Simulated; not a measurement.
# ZrS2: energy landscapes

The task, for ZrS2: get the zone-centre phonons and trace the energy along mode 4.

Computed with an electronic-structure code (DFT PBE+D3(BJ), scalar-relativistic, plane waves, PAW, unless a step's input says otherwise).

2 further runs of the same task are left out: 2 set aside as unsound or not needed. Runs told in other sessions of the task aren't counted.

## 1. The system as given

Symmetry: P-3m1, No. 164, trigonal system. The conventional cell has a = 3.630 Å, b = 3.630 Å, c = 5.850 Å, α = 90.00°, β = 90.00°, γ = 120.00°. Zr (site symmetry -3m) is surrounded by 6 S at 2.55 Å. Around S (site symmetry 3m) lie 3 Zr at 2.55 Å.

Coordinates:

```cif
data_structure
_symmetry_space_group_name_H-M 'P 1'
_symmetry_Int_Tables_number 1
_cell_length_a 3.6300
_cell_length_b 3.6300
_cell_length_c 5.8500
_cell_angle_alpha 90.000
_cell_angle_beta 90.000
_cell_angle_gamma 120.000
_cell_volume 66.76
loop_
_atom_site_label
_atom_site_type_symbol
_atom_site_fract_x
_atom_site_fract_y
_atom_site_fract_z
_atom_site_occupancy
Zr1 Zr 0.00000 0.00000 0.00000 1
S1 S 0.33333 0.66667 0.24920 1
S2 S 0.66667 0.33333 0.75080 1
```

The cell is taken as given, not relaxed at this level.

## 2. The reference cell

The reference gives a free energy of -5993.6640 eV, pressure 0.27 GPa, largest force 0.109 eV/Å and gap on the mesh 0.80 eV. It was computed beforehand with the settings of the runs below.

## 3. Zone-centre phonons by finite displacements

input.yaml

```yaml
crystal:
  lattice:
    - [3.6299990406, 0.0, 0.0]
    - [-1.8149995203, 3.1436713848, 0.0]
    - [0.0, 0.0, 5.85]
  atoms:
    - { symbol: Zr, position: [0.0, 0.0, 0.0] }
    - { symbol: S, position: [0.3333333333, 0.6666666667, 0.2492] }
    - { symbol: S, position: [0.6666666667, 0.3333333333, 0.7508] }
basis:
  ecutwfc: 420
kpoints:
  mp_grid: { grid: [12, 12, 6] }
hamiltonian:
  xc: pbe
  dispersion: d3bj
scf:
  occupations: { method: gaussian, width: 0.05 }
output:
  eigenvalues: true
phonons:
  method: fd
  supercell: [1, 1, 1]
  amplitude: 0.02
  eigenvectors: true
  dielectric: false
```

On the command line:

```bash
dft run input.yaml --threads 2 --pin off --max-ram 5120MiB --backend cpu --events-out ev --progress --plain --runs-dir out
```

The program printed, cut to the lines that bear on the results:

```text
Warning: RAYON_NUM_THREADS=2 ignored (pool sized by the plan → 2); use --threads N
[...]
Pseudopotentials: kind: paw
Pseudopotential: Zr, paw, valence charge 12, recommended cutoff 420 eV (normal), Zr.paw
Pseudopotential: S, paw, valence charge 6, recommended cutoff 420 eV (normal), S.paw
Functional definition: PBE
[...]
Crystal: 3 atoms, lattice volume = 66.757 Å³
Basis set: ecut = 420 eV, 1303 PW (Γ), exchange–correlation on 50×50×80 points (8 copies of the dense FFT grid, shifted against one another)
Bands: 16, of which v1, the nominal top of the filled ones, is band 12 counted from 1 (11 counted from 0)
Symmetry: 12 space group operations
k-points: 100 of 864
[...]
SCF iter   1: F=—  HF=-5993.664650 eV  |F-HF|=—  |Δ(HF+E_count)|=         —  Δρ=1.36e-3  dr2=1.79e-3  ethr=1.77e-3  ⟨swp⟩=5.5  Hψ=8888  notcnv=0
[...]
Symmetry: 2 space group operations
[...]
SCF iter   6: F=-5993.661488 eV  HF=-5993.661488 eV  |F-HF|=5.46e-12  |Δ(HF+E_count)|=  3.27e-11  Δρ=1.08e-7  dr2=8.16e-12  ethr=1.00e-12  ⟨swp⟩=4.0  Hψ=12680  notcnv=0
[...]
SCF converged after 8 iterations
Free energy (F): -5993.664048 eV
[...]
E sigma→0 (E₀):  -5993.664048 eV
Fermi energy:    7.776763 eV
[...]
--- Forces (eV/Å), atoms counted from 1 ---
  atom   1  Zr     0.00000000     0.00000000     0.00000000
  atom   2  S      0.00000000    -0.00000000     0.10940635
  atom   3  S      0.00000000     0.00000000    -0.10940635
[...]
--- Band table (eV; the first three rows and the last of 100) ---
  k-point 0: bands = ["-41.5837", "-19.6641", "-19.4990", "-19.4990", "-5.4696", "-3.9286", "2.7841", "4.5380", "4.5380", "7.2634", "7.2634", "7.3649", "8.9208", "8.9208", "9.6275", "12.2342"]
[...]
--- Phonons: 3 displaced members + reference (amplitude 0.02 Å, Σ member SCF iterations 22) ---
  symmetry images taken by strict's conditions (phonons.symmetry_images: auto; settled by no image being taken that strict refuses)
  ASR residual: 5.501e-3 → 0.000e0 eV/Å²; symmetrization residual: 2.771e-3 eV/Å²
  pairwise dispersion correction: d3bj (s6 = 1.0, s8 = 0.7875, a1 = 0.4289, a2_bohr = 4.4407), with the weights of each atom's references fixed at the reference crystal's, and the forces and stress that the weights' published response gives there kept as a pressure on the atom's counted [...]
  largest component of a force at the reference: 1.1e-1 eV/Å
  ASR residual per site (eV/Å²): 5.50e-3 2.78e-3 2.78e-3
  Γ frequencies (cm⁻¹): 0.00 0.00 0.00 160.52 160.52 251.23 251.23 319.77 326.11
  density of states and harmonic sums: on the 20×20×11 q-mesh, interpolated from the force constants of a 1×1×1 supercell (no non-analytic term)
  largest difference from the sums on the solved wave vectors: F 5.24e-1 eV, S 7.82e-4 and C_V 2.58e-4 eV/K
[...]
```

Wall time 18 s (2 threads of Intel Xeon 6975P-C (Granite Rapids), shared host); peak memory 0.66 GiB.

Wavenumbers in cm⁻¹, from the file of eigenvectors (i: imaginary; no LO–TO term): 1: 0, 2: 0, 3: 0, 4: 161, 5: 161, 6: 251, 7: 251, 8: 320, 9: 326. Three modes near zero are the rigid translations.

## 4. The scan: a frozen normal mode

Mode 4 of the phonon run on this cell, counted from the lowest, is frozen in: each atom moves by x times its row below, so x is the largest displacement.

```
atom     ux      uy     uz
 Zr1  0.000  -0.703  0.000
  S2  0.000   1.000  0.000
  S3  0.000   1.000  0.000
```

## 5. Point x = -0.300 Å

input.yaml

```yaml
crystal:
  lattice:
    - [3.6299990406, 0.0, 0.0]
    - [-1.8149995203, 3.1436713848, 0.0]
    - [0.0, 0.0, 5.85]
  atoms:
    - { symbol: Zr, position: [0.0335384726, 0.0670769452, 0.0] }
    - { symbol: S, position: [0.2856184224, 0.5712368449, 0.2492] }
    - { symbol: S, position: [0.6189517558, 0.2379035116, 0.7508] }
basis:
  ecutwfc: 420
kpoints:
  mp_grid: { grid: [12, 12, 6] }
hamiltonian:
  xc: pbe
  dispersion: d3bj
scf:
  occupations: { method: gaussian, width: 0.05 }
output:
  forces: true
  stress: true
  eigenvalues: true
```

On the command line:

```bash
dft run input.yaml --threads 2 --pin off --max-ram 5120MiB --backend cpu --events-out ev --progress --plain --runs-dir out
```

The program printed, cut to the lines that bear on the results:

```text
Warning: RAYON_NUM_THREADS=2 ignored (pool sized by the plan → 2); use --threads N
[...]
[... 4 set-up lines as earlier in the session ...]
[...]
Crystal: 3 atoms, lattice volume = 66.757 Å³
Basis set: ecut = 420 eV, 1303 PW (Γ), exchange–correlation on 50×50×80 points (8 copies of the dense FFT grid, shifted against one another)
Bands: 16, of which v1, the nominal top of the filled ones, is band 12 counted from 1 (11 counted from 0)
[... 1 set-up line as earlier in the session ...]
Space group: Cm (ITA 8), of the structure as read, at distance tolerance 4.1e-5 Å
k-points: 242 of 864 (time reversal used)
[...]
SCF iter   1: F=—  HF=-5992.771005 eV  |F-HF|=—  |Δ(HF+E_count)|=         —  Δρ=2.28e-3  dr2=2.67e-3  ethr=1.77e-3  ⟨swp⟩=5.8  Hψ=21813  notcnv=0
[...]
SCF iter   7: F=-5992.769263 eV  HF=-5992.769263 eV  |F-HF|=2.51e-9  |Δ(HF+E_count)|=   4.89e-8  Δρ=2.70e-6  dr2=8.54e-9  ethr=4.17e-10  ⟨swp⟩=4.2  Hψ=12698  notcnv=0
[...]
SCF converged after 7 iterations
Free energy (F): -5992.769263 eV
[...]
E sigma→0 (E₀):  -5992.769263 eV
Fermi energy:    7.991353 eV
[...]
--- Forces (eV/Å), atoms counted from 1 ---
  atom   1  Zr     0.00000000    -4.72502844    -1.94339753
  atom   2  S      0.00000000     3.89375787     2.92580105
  atom   3  S      0.00000000     0.83127916    -0.98250469
[...]
--- Stress (GPa, compression-positive) ---
        4.768537       0.000000       0.000000
        0.000000      11.209320      10.861269
        0.000000      10.861269      13.052706
  P = ⅓ Tr σ = 9.6769 GPa (96.769 kbar)
--- Band table (eV; the first three rows and the last of 242) ---
  k-point 0: bands = ["-41.1394", "-19.4246", "-19.1812", "-19.1271", "-5.4397", "-3.9788", "2.7706", "4.8362", "4.8989", "5.9896", "6.1343", "7.0577", "9.6486", "10.3112", "10.4538", "11.6760"]
[...]
```

Run time: 5.2 s. Hardware: 2 threads of Intel Xeon 6975P-C (Granite Rapids), shared host; peak memory 0.6 GiB.

## 6. x = 0.225 Å

input.yaml

```yaml
crystal:
  lattice:
    - [3.6299990406, 0.0, 0.0]
    - [-1.8149995203, 3.1436713848, 0.0]
    - [0.0, 0.0, 5.85]
  atoms:
    - { symbol: Zr, position: [-0.0251538545, -0.0503077089, 0.0] }
    - { symbol: S, position: [0.3691195165, 0.738239033, 0.2492] }
    - { symbol: S, position: [0.7024528498, 0.4049056997, 0.7508] }
basis:
  ecutwfc: 420
kpoints:
  mp_grid: { grid: [12, 12, 6] }
hamiltonian:
  xc: pbe
  dispersion: d3bj
scf:
  occupations: { method: gaussian, width: 0.05 }
output:
  forces: true
  stress: true
  eigenvalues: true
```

On the command line:

```bash
dft run input.yaml --threads 2 --pin off --max-ram 5120MiB --backend cpu --events-out ev --progress --plain --runs-dir out
```

The program printed, cut to the lines that bear on the results:

```text
Warning: RAYON_NUM_THREADS=2 ignored (pool sized by the plan → 2); use --threads N
[...]
[... 4 set-up lines as earlier in the session ...]
[...]
Crystal: 3 atoms, lattice volume = 66.757 Å³
Basis set: ecut = 420 eV, 1303 PW (Γ), exchange–correlation on 50×50×80 points (8 copies of the dense FFT grid, shifted against one another)
Bands: 16, of which v1, the nominal top of the filled ones, is band 12 counted from 1 (11 counted from 0)
[... 2 set-up lines as earlier in the session ...]
k-points: 242 of 864 (time reversal used)
[...]
SCF iter   1: F=—  HF=-5993.247802 eV  |F-HF|=—  |Δ(HF+E_count)|=         —  Δρ=1.92e-3  dr2=1.64e-3  ethr=1.77e-3  ⟨swp⟩=5.6  Hψ=21747  notcnv=0
[...]
SCF iter   7: F=-5993.246889 eV  HF=-5993.246889 eV  |F-HF|=3.34e-9  |Δ(HF+E_count)|=   2.16e-8  Δρ=2.34e-6  dr2=6.37e-9  ethr=4.17e-10  ⟨swp⟩=4.0  Hψ=12594  notcnv=0
[...]
SCF converged after 7 iterations
Free energy (F): -5993.246889 eV
[...]
E sigma→0 (E₀):  -5993.246889 eV
Fermi energy:    7.952045 eV
[...]
--- Forces (eV/Å), atoms counted from 1 ---
  atom   1  Zr     0.00000000     2.83064157     0.83698836
  atom   2  S      0.00000000    -0.59395509     0.68139806
  atom   3  S      0.00000000    -2.23669020    -1.51832611
[...]
--- Stress (GPa, compression-positive) ---
        2.893870       0.000000       0.000000
        0.000000       6.509292       5.865163
        0.000000       5.865163       6.972870
  P = ⅓ Tr σ = 5.4587 GPa (54.587 kbar)
--- Band table (eV; the first three rows and the last of 242) ---
  k-point 0: bands = ["-41.2957", "-19.4735", "-19.2952", "-19.2618", "-5.4557", "-3.9783", "2.7787", "4.6996", "4.7677", "6.4041", "6.4430", "7.1670", "9.5838", "9.8902", "10.1665", "11.7046"]
[...]
```

Wall time 5 s (2 threads of Intel Xeon 6975P-C (Granite Rapids), shared host); peak memory 0.6 GiB.

## 7. x = -0.150 Å

input.yaml

```yaml
crystal:
  lattice:
    - [3.6299990406, 0.0, 0.0]
    - [-1.8149995203, 3.1436713848, 0.0]
    - [0.0, 0.0, 5.85]
  atoms:
    - { symbol: Zr, position: [0.0167692363, 0.0335384726, 0.0] }
    - { symbol: S, position: [0.3094758779, 0.6189517558, 0.2492] }
    - { symbol: S, position: [0.6428092112, 0.2856184224, 0.7508] }
basis:
  ecutwfc: 420
kpoints:
  mp_grid: { grid: [12, 12, 6] }
hamiltonian:
  xc: pbe
  dispersion: d3bj
scf:
  occupations: { method: gaussian, width: 0.05 }
output:
  forces: true
  stress: true
  eigenvalues: true
```

On the command line:

```bash
dft run input.yaml --threads 2 --pin off --max-ram 5120MiB --backend cpu --events-out ev --progress --plain --runs-dir out
```

The program printed, cut to the lines that bear on the results:

```text
Warning: RAYON_NUM_THREADS=2 ignored (pool sized by the plan → 2); use --threads N
[...]
[... 4 set-up lines as earlier in the session ...]
[...]
Crystal: 3 atoms, lattice volume = 66.757 Å³
Basis set: ecut = 420 eV, 1303 PW (Γ), exchange–correlation on 50×50×80 points (8 copies of the dense FFT grid, shifted against one another)
Bands: 16, of which v1, the nominal top of the filled ones, is band 12 counted from 1 (11 counted from 0)
[... 2 set-up lines as earlier in the session ...]
k-points: 242 of 864 (time reversal used)
[...]
SCF iter   1: F=—  HF=-5993.513660 eV  |F-HF|=—  |Δ(HF+E_count)|=         —  Δρ=1.59e-3  dr2=1.09e-3  ethr=1.77e-3  ⟨swp⟩=5.5  Hψ=21635  notcnv=0
[...]
SCF iter   7: F=-5993.513144 eV  HF=-5993.513144 eV  |F-HF|=1.18e-9  |Δ(HF+E_count)|=   2.55e-9  Δρ=1.98e-6  dr2=4.56e-9  ethr=4.17e-10  ⟨swp⟩=4.2  Hψ=12767  notcnv=0
[...]
SCF converged after 7 iterations
Free energy (F): -5993.513144 eV
[...]
E sigma→0 (E₀):  -5993.513144 eV
Fermi energy:    7.872119 eV
[...]
--- Forces (eV/Å), atoms counted from 1 ---
  atom   1  Zr     0.00000000    -1.42466280    -0.25785357
  atom   2  S      0.00000000     1.06129888     0.66740735
  atom   3  S      0.00000000     0.36336005    -0.40961759
[...]
--- Stress (GPa, compression-positive) ---
        1.550631       0.000000       0.000000
        0.000000       3.122977       2.513939
        0.000000       2.513939       2.939790
  P = ⅓ Tr σ = 2.5378 GPa (25.378 kbar)
--- Band table (eV; the first three rows and the last of 242) ---
  k-point 0: bands = ["-41.4374", "-19.5563", "-19.3931", "-19.3799", "-5.4651", "-3.9589", "2.7827", "4.6078", "4.6484", "6.7893", "6.7966", "7.2672", "9.4257", "9.4499", "9.8191", "11.8640"]
[...]
```

It took 5.8 s on 2 threads of Intel Xeon 6975P-C (Granite Rapids), shared host; peak memory 0.59 GiB.

## 8. Changing settings: pseudopotentials.kind paw, pseudopotentials.source jth, ecutwfc left out

Edit input.yaml of step 7 so:

```diff
@@ -9,4 +9,2 @@
     - { symbol: S, position: [0.6428092112, 0.2856184224, 0.7508] }
-basis:
-  ecutwfc: 420
 kpoints:
@@ -16,2 +14,3 @@
   dispersion: d3bj
+  pseudopotentials: { kind: paw, source: jth }
 scf:
@@ -20,3 +19,3 @@
   forces: true
+  eigenvalues: true
   stress: true
-  eigenvalues: true
```

On the command line:

```bash
dft run input.yaml --threads 2 --pin off --max-ram 5120MiB --backend cpu --events-out ev --progress --plain --runs-dir out
```

The program printed, cut to the lines that bear on the results:

```text
Warning: <dir> the checks of this Zr dataset prove no rule for summing its radial tables, as where they were carried onto another mesh than they were made on, and Gregory's rule is taken, under which a leading mesh point left out moves its sums only by what lay on the interval it spanned. [...]
Warning: <dir> the checks of this S dataset prove no rule for summing its radial tables, as where they were carried onto another mesh than they were made on, and Gregory's rule is taken, under which a leading mesh point left out moves its sums only by what lay on the interval it spanned. [...]
Warning: RAYON_NUM_THREADS=2 ignored (pool sized by the plan → 2); use --threads N
[...]
[... 1 set-up line as earlier in the session ...]
Pseudopotential: Zr, paw, valence charge 12, recommended cutoff 990 eV (normal), Zr.paw
Pseudopotential: S, paw, valence charge 6, recommended cutoff 780 eV (normal), S.paw
[... 1 set-up line as earlier in the session ...]
[...]
Crystal: 3 atoms, lattice volume = 66.757 Å³
Basis set: ecut = 990 eV, 4711 PW (Γ), exchange–correlation on 80×80×128 points (8 copies of the dense FFT grid, shifted against one another)
Bands: 16, of which v1, the nominal top of the filled ones, is band 12 counted from 1 (11 counted from 0)
[... 2 set-up lines as earlier in the session ...]
k-points: 242 of 864 (time reversal used)
[...]
SCF iter   1: F=—  HF=-5990.308526 eV  |F-HF|=—  |Δ(HF+E_count)|=         —  Δρ=6.38e-2  dr2=4.25e0  ethr=3.10e-3  ⟨swp⟩=10.6  Hψ=33642  notcnv=0
[...]
SCF iter   9: F=-5989.230769 eV  HF=-5989.230769 eV  |F-HF|=1.39e-8  |Δ(HF+E_count)|=   4.83e-7  Δρ=1.03e-5  dr2=8.17e-8  ethr=4.17e-10  ⟨swp⟩=10.4  Hψ=25563  notcnv=0
[...]
SCF converged after 9 iterations
Free energy (F): -5989.230769 eV
[...]
E sigma→0 (E₀):  -5989.230769 eV
Fermi energy:    7.887277 eV
[...]
--- Forces (eV/Å), atoms counted from 1 ---
  atom   1  Zr     0.00000000    -1.41872330    -0.25744575
  atom   2  S      0.00000000     1.05703067     0.65385835
  atom   3  S      0.00000000     0.36174093    -0.39623537
[...]
--- Stress (GPa, compression-positive) ---
        1.498458       0.000000       0.000000
        0.000000       3.067438       2.504528
        0.000000       2.504527       2.846865
  P = ⅓ Tr σ = 2.4709 GPa (24.709 kbar)
--- Band table (eV; the first three rows and the last of 242) ---
  k-point 0: bands = ["-41.4371", "-19.5543", "-19.3911", "-19.3779", "-5.4516", "-3.9461", "2.8003", "4.6294", "4.6701", "6.8075", "6.8149", "7.2843", "9.4418", "9.4668", "9.8328", "11.8694"]
[...]
```

It took 18 s on 2 threads of Intel Xeon 6975P-C (Granite Rapids), shared host; peak memory 1.1 GiB.

```csv
run,ending,energy change,pressure (GPa),gap (eV),force (eV/Å),cycles,time
step 7,converged,-,2.5,1.18,1.45,7,5.8 s
variant,converged,not comparable,2.5,1.18,1.44,9,18 s
```

After a change of potentials the difference of the totals has no physical meaning; pressure, gap, moments and forces, where computed, barely move. Cost: 9 SCF cycles against 7, 18 s against 5.8 s.

## 9. At x = 0.075 Å

input.yaml

```yaml
crystal:
  lattice:
    - [3.6299990406, 0.0, 0.0]
    - [-1.8149995203, 3.1436713848, 0.0]
    - [0.0, 0.0, 5.85]
  atoms:
    - { symbol: Zr, position: [-0.0083846182, -0.0167692363, 0.0] }
    - { symbol: S, position: [0.3452620611, 0.6905241221, 0.2492] }
    - { symbol: S, position: [0.6785953944, 0.3571907888, 0.7508] }
basis:
  ecutwfc: 420
kpoints:
  mp_grid: { grid: [12, 12, 6] }
hamiltonian:
  xc: pbe
  dispersion: d3bj
scf:
  occupations: { method: gaussian, width: 0.05 }
output:
  forces: true
  stress: true
  eigenvalues: true
```

On the command line:

```bash
dft run input.yaml --threads 2 --pin off --max-ram 5120MiB --backend cpu --events-out ev --progress --plain --runs-dir out
```

The program printed, cut to the lines that bear on the results:

```text
Warning: RAYON_NUM_THREADS=2 ignored (pool sized by the plan → 2); use --threads N
[...]
[... 4 set-up lines as earlier in the session ...]
[...]
Crystal: 3 atoms, lattice volume = 66.757 Å³
Basis set: ecut = 420 eV, 1303 PW (Γ), exchange–correlation on 50×50×80 points (8 copies of the dense FFT grid, shifted against one another)
Bands: 16, of which v1, the nominal top of the filled ones, is band 12 counted from 1 (11 counted from 0)
[... 2 set-up lines as earlier in the session ...]
k-points: 242 of 864 (time reversal used)
[...]
SCF iter   1: F=—  HF=-5993.633227 eV  |F-HF|=—  |Δ(HF+E_count)|=         —  Δρ=1.40e-3  dr2=1.42e-3  ethr=1.77e-3  ⟨swp⟩=5.5  Hψ=21569  notcnv=0
[...]
SCF iter   6: F=-5993.632689 eV  HF=-5993.632689 eV  |F-HF|=9.09e-11  |Δ(HF+E_count)|=   9.27e-8  Δρ=2.99e-6  dr2=1.10e-8  ethr=4.17e-10  ⟨swp⟩=4.0  Hψ=12616  notcnv=0
[...]
SCF converged after 6 iterations
Free energy (F): -5993.632689 eV
[...]
E sigma→0 (E₀):  -5993.632689 eV
Fermi energy:    7.801703 eV
[...]
--- Forces (eV/Å), atoms counted from 1 ---
  atom   1  Zr     0.00000000     0.52771148     0.03362462
  atom   2  S      0.00000000    -0.17968055     0.19943854
  atom   3  S      0.00000000    -0.34803536    -0.23302776
[...]
--- Stress (GPa, compression-positive) ---
        0.751848       0.000000       0.000000
        0.000000       1.133450       0.612126
        0.000000       0.612126       0.611819
  P = ⅓ Tr σ = 0.8324 GPa (8.324 kbar)
--- Band table (eV; the first three rows and the last of 242) ---
  k-point 0: bands = ["-41.5430", "-19.6324", "-19.4687", "-19.4661", "-5.4689", "-3.9377", "2.7839", "4.5552", "4.5668", "7.1130", "7.1216", "7.3370", "9.0803", "9.1012", "9.6636", "12.0980"]
[...]
```

Wall time 5 s (2 threads of Intel Xeon 6975P-C (Granite Rapids), shared host); peak memory 0.6 GiB.

## 10. Changed: ecutrho_ratio 9, occupations.method tetrahedron, scf.algorithm density_mixing, width left out

Edit input.yaml of step 9 so:

```diff
@@ -11,2 +11,3 @@
   ecutwfc: 420
+  ecutrho_ratio: 9
 kpoints:
@@ -17,6 +18,7 @@
 scf:
-  occupations: { method: gaussian, width: 0.05 }
+  occupations: { method: tetrahedron }
+  algorithm: density_mixing
 output:
   forces: true
+  eigenvalues: true
   stress: true
-  eigenvalues: true
```

On the command line:

```bash
dft run input.yaml --threads 2 --pin off --max-ram 5120MiB --backend cpu --events-out ev --progress --plain --runs-dir out
```

The program printed, cut to the lines that bear on the results:

```text
Warning: output.forces, output.stress, relax.cell or npt_langevin: where a Kohn–Sham band that disperses or a degenerate level is filled in part under the method tetrahedron, the forces or the stress that this run publishes need not agree with its energy (scf.occupations.method in the [...]
Warning: RAYON_NUM_THREADS=2 ignored (pool sized by the plan → 2); use --threads N
[...]
[... 4 set-up lines as earlier in the session ...]
[...]
Crystal: 3 atoms, lattice volume = 66.757 Å³
Basis set: ecut = 420 eV, 1303 PW (Γ), exchange–correlation on 80×80×120 points (8 copies of the dense FFT grid, shifted against one another)
Bands: 16, of which v1, the nominal top of the filled ones, is band 12 counted from 1 (11 counted from 0)
[... 2 set-up lines as earlier in the session ...]
[...]
SCF iter   6: F=-5993.632695 eV  HF=-5993.632695 eV  |F-HF|=1.52e-9  |Δ(HF+E_count)|=   9.19e-8  Δρ=2.81e-6  dr2=9.28e-9  ethr=4.17e-10  ⟨swp⟩=4.0  Hψ=12584  notcnv=0
[...]
SCF converged after 6 iterations
Stability not checked: this state was not tested for a lower state beside it, because cold or Methfessel-Paxton smearing, or corrected tetrahedra, fill the levels in a way that the test cannot read (fill_not_monotonic; see scf.lower_state_search)
Free energy (F): -5993.632695 eV
[...]
E sigma→0 (E₀):  -5993.632695 eV
Fermi energy:    7.346700 eV
[...]
--- Forces (eV/Å), atoms counted from 1 ---
  atom   1  Zr     0.00000000     0.52770813     0.03362757
  atom   2  S      0.00000000    -0.17967991     0.19943933
  atom   3  S      0.00000000    -0.34803257    -0.23302177
[...]
--- Stress (GPa, compression-positive) ---
        0.751809       0.000000       0.000000
        0.000000       1.133403       0.612122
        0.000000       0.612122       0.611815
  P = ⅓ Tr σ = 0.8323 GPa (8.323 kbar)
--- Band table (eV; the first three rows and the last of 242) ---
  k-point 0: bands = ["-41.5430", "-19.6324", "-19.4688", "-19.4661", "-5.4689", "-3.9377", "2.7839", "4.5552", "4.5668", "7.1130", "7.1216", "7.3370", "9.0803", "9.1012", "9.6636", "12.0980"]
[...]
```

Wall time 5.1 s (2 threads of Intel Xeon 6975P-C (Granite Rapids), shared host); peak memory 0.67 GiB.

```csv
run,ending,energy change,pressure (GPa),gap (eV),force (eV/Å),cycles,time
step 9,converged,0,0.8,0.91,0.53,6,5 s
variant,converged,0.0 meV/atom (σ→0),0.8,0.91,0.53,6,5.1 s
```

Changing the numerical grids, smearing and solver leaves the energy as it was (0.0 meV/atom).

(Continued in part 2 of 2.)
